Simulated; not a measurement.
# C2H6OS2W: a spread of methods and bases, part 2 of 2

Gaussian basis; the settings change from run to run. The steps go on from the part before.

### 9 HSE06/ANO-RCC-VTZP

Set apart from the defaults: unrestricted orbitals, atoms shaken by 0.03 Å, D4 dispersion.

The input, in.yaml:

```yaml
crystal:
  periodic: [false, false, false]
  atoms:
    - {symbol: C, position_ang: [-0.170684, -0.472810, 2.309601]}
    - {symbol: O, position_ang: [0.333613, -0.356734, 0.969658]}
    - {symbol: W, position_ang: [0.462933, 0.678342, -0.480275]}
    - {symbol: C, position_ang: [-0.291841, -0.397773, -2.200233]}
    - {symbol: S, position_ang: [2.502466, 1.152760, -1.008497]}
    - {symbol: S, position_ang: [-0.705561, 2.422369, -0.352090]}
    - {symbol: H, position_ang: [-0.952388, 0.323159, 2.449483]}
    - {symbol: H, position_ang: [-0.566530, -1.410475, 2.495929]}
    - {symbol: H, position_ang: [0.717008, -0.246441, 2.984121]}
    - {symbol: H, position_ang: [-0.201166, 0.220044, -3.064781]}
    - {symbol: H, position_ang: [-1.347747, -0.639238, -1.913821]}
    - {symbol: H, position_ang: [0.310718, -1.303806, -2.245709]}
basis:
  gaussian: {orbitals: ANO-RCC-VTZP}
magnetization: {spin_polarized: true, initial_magnetization: 0}
hamiltonian: {xc: {name: HSE06}, dispersion: d4}
output: {forces: true}
```

Started as:

```sh
dft run in.yaml --threads 4 --pin off --events-out ev --progress --plain --max-ram 11315MiB
```

Standard output (excerpt; [...] marks lines left out):

```text
Functional definition: HSE06
  name "HSE06"
  cite "Heyd, Scuseria & Ernzerhof, J. Chem. Phys. 118, 8207 (2003) doi:10.1063/1.1564060"
  cite "Krukau, Vydrov, Izmaylov & Scuseria, J. Chem. Phys. 125, 224106 (2006) doi:10.1063/1.2404663"
  cite "Heyd & Scuseria, J. Chem. Phys. 120, 7274 (2004) doi:10.1063/1.1668634"
  cite "Ernzerhof & Perdew, J. Chem. Phys. 109, 3313 (1998) doi:10.1063/1.476928"
  cite "Perdew, Burke & Ernzerhof, Phys. Rev. Lett. 77, 3865 (1996) doi:10.1103/PhysRevLett.77.3865"
  parent pbe
[...]
  # The whole range is PBE's own exchange, as in plane waves. The composition of these papers is wPBEh.
[...]
2995 factors; their error is unknown
153 factors; integrals over basis functions are off by at most 1.4e-6 eV
[...]
Atom 2 at     0.462933     0.678342    -0.480275 Å, force     1.207482     0.580784    -2.221370 eV/Å
Atom 3 at    -0.291841    -0.397773    -2.200233 Å, force    -0.432501    -0.026644     2.355435 eV/Å
Atom 4 at     2.502466     1.152760    -1.008497 Å, force    -0.995037    -0.265486     0.326759 eV/Å
Atom 5 at    -0.705561     2.422369    -0.352090 Å, force    -0.235367     0.229593     0.054987 eV/Å
Atom 6 at    -0.952388     0.323159     2.449483 Å, force     0.670805    -0.765567    -0.006170 eV/Å
Atom 7 at    -0.566530    -1.410475     2.495929 Å, force    -0.642029    -1.992138     0.115168 eV/Å
Atom 8 at     0.717008    -0.246441     2.984121 Å, force    -1.224204    -0.411151    -0.605701 eV/Å
Atom 9 at    -0.201166     0.220044    -3.064781 Å, force    -0.092755     0.254486    -0.703739 eV/Å
Atom 10 at    -1.347747    -0.639238    -1.913821 Å, force     0.728030     0.157087    -0.591287 eV/Å
Atom 11 at     0.310718    -1.303806    -2.245709 Å, force    -0.022582    -0.086390    -0.275748 eV/Å
Dipole moment:    -0.443724    -0.613008     0.515458 e Å
```

Wall time 81 s (4 threads of Arm Neoverse V1, shared host); peak memory 2.6 GiB.

Largest force 3.963 eV/Å, dipole 4.40 D, ⟨S²⟩ 0.000.

### 10 r2SCAN50/def2-TZVPP

Set apart from the defaults: charge +1, multiplicity 2, restricted open-shell orbitals, atoms shaken by 0.15 Å, D3(BJ) with three-body dispersion, the search for lower states set to off.

The input, in.yaml:

```yaml
crystal:
  periodic: [false, false, false]
  atoms:
    - {symbol: C, position_ang: [-0.163074, -0.529012, 2.493965]}
    - {symbol: O, position_ang: [0.196921, -0.565048, 0.916439]}
    - {symbol: W, position_ang: [0.470345, 0.580985, -0.649095]}
    - {symbol: C, position_ang: [-0.300505, -0.277114, -2.204781]}
    - {symbol: S, position_ang: [2.623786, 1.092985, -0.926818]}
    - {symbol: S, position_ang: [-0.591584, 2.342405, -0.516275]}
    - {symbol: H, position_ang: [-0.829704, 0.274462, 2.430444]}
    - {symbol: H, position_ang: [-0.570223, -1.412557, 2.397218]}
    - {symbol: H, position_ang: [0.775455, -0.080411, 3.162898]}
    - {symbol: H, position_ang: [-0.260944, -0.053491, -3.106922]}
    - {symbol: H, position_ang: [-1.383163, -0.462744, -2.193468]}
    - {symbol: H, position_ang: [0.144417, -1.270599, -2.441407]}
basis:
  gaussian: {orbitals: def2-TZVPP}
total_charge: 1
magnetization: {spin_polarized: false, initial_magnetization: 1}
hamiltonian: {xc: {name: r2SCAN50}, dispersion: d3bjatm}
scf: {lower_state_search: off}
output: {forces: true}
```

The command is unchanged.

Standard output (excerpt; [...] marks lines left out):

```text
Functional definition: r2SCAN50
  name "r2SCAN50"
  cite "Bursch, Neugebauer, Ehlert & Grimme, J. Chem. Phys. 156, 134105 (2022) doi:10.1063/5.0086040"
  cite "Furness, Kaplan, Ning, Perdew & Sun, J. Phys. Chem. Lett. 11, 8208 (2020) doi:10.1021/acs.jpclett.0c02405"
  cite "Furness, Kaplan, Ning, Perdew & Sun, J. Phys. Chem. Lett. 11, 9248 (2020) doi:10.1021/acs.jpclett.0c03077"
  parent r2scan
[...]
2117 factors; their error is unknown
[...]
mean field -27702.07230392 eV, -1018.0323800300 hartree, gradient 6.6e-6 eV, S^2 0.750000; 0 other end points of the search recorded, 0 dependent functions left out
[...]
reference -27702.07231331 eV, -1018.0323803751 hartree; 36, 35 occupied and 281, 282 virtual orbitals, 2117 factors
Total energy: -27702.22241254 eV, -1018.0378964201 hartree
Atom 0 at    -0.163074    -0.529012     2.493965 Å, force     5.076303     6.118768    -2.275904 eV/Å
[...]
Atom 4 at     2.623786     1.092985    -0.926818 Å, force    -0.329459     0.171619    -0.170655 eV/Å
Atom 5 at    -0.591584     2.342405    -0.516275 Å, force     0.343139     0.264131    -0.022220 eV/Å
Atom 6 at    -0.829704     0.274462     2.430444 Å, force    -1.328127     0.620774     0.619187 eV/Å
Atom 7 at    -0.570223    -1.412557     2.397218 Å, force    -1.657788    -4.590752     1.492027 eV/Å
Atom 8 at     0.775455    -0.080411     3.162898 Å, force    -2.543252    -2.449624    -2.071562 eV/Å
Atom 9 at    -0.260944    -0.053491    -3.106922 Å, force     0.895844     3.809448    -8.167843 eV/Å
Atom 10 at    -1.383163    -0.462744    -2.193468 Å, force     0.142259     0.037034     1.014645 eV/Å
Atom 11 at     0.144417    -1.270599    -2.441407 Å, force     0.051253     0.045901     1.361927 eV/Å
Dipole moment:    -0.168747    -0.198926     0.201883 e Å
Checks for a lower state left out: stability, starts, cluster_reference, orbital_swaps, neighbouring_geometries, increment
```

Wall time 21 s (4 threads of Arm Neoverse V1, shared host); peak memory 1.4 GiB.

Largest force 9.057 eV/Å.

### 11 All runs side by side

```
               level  charge  multiplicity  geometry  functions  energy (eV)     time
  LC-wPBE/def2-TZVPP       0             3    shaken        317   -27710.360  2.9 min
B2GP-PLYP/def2-TZVPD       0             1   relaxed        303   -27703.969     42 s
   SVWN5/def2-mTZVPP       0             1    shaken        182   -27609.041    1.9 s
 B97M-V/ANO-RCC-VTZP       0             1   relaxed        346  -465215.076     30 s
  PBEsol/def2-mTZVPP       0             1    shaken        182   -27646.590      2 s
    B97M-V/def2-TZVP       0             1   relaxed        243   -27716.051     15 s
      BHLYP/def2-SVP       0             1    shaken        140   -27687.686    3.5 s
  HSE06/ANO-RCC-VTZP       0             1    shaken        346  -465281.858     81 s
 r2SCAN50/def2-TZVPP       1             2    shaken        317   -27702.222     21 s
```

### 12 Summary of results

What follows sums up all 2 parts.

| quantity | value |
| --- | --- |
| runs | 9 |
| quickest | SVWN5/def2-mTZVPP, 1.9 s |
| slowest | LC-wPBE/def2-TZVPP, 2.9 min |
| spread of total energies, same state and geometry | 437511.1 eV |

Run time spans a factor of 94, from SVWN5/def2-mTZVPP to LC-wPBE/def2-TZVPP. The jobs differ in tasks and options as well as level. Total energies at one charge and spin differ by 437511 eV between levels, so only differences within one level mean anything. Some of these runs are scalar-relativistic and others not, which shifts the totals of all-electron atoms past neon by several eV an atom and more; core potentials, where a basis has them, take the core out of the total altogether. At the PBE0-D4/def2-TZVP geometry and in the same state, the sound runs without point charges leave forces up to 0.71 eV/Å (B2GP-PLYP/def2-TZVPD), against 38.4 eV/Å where the atoms were moved.
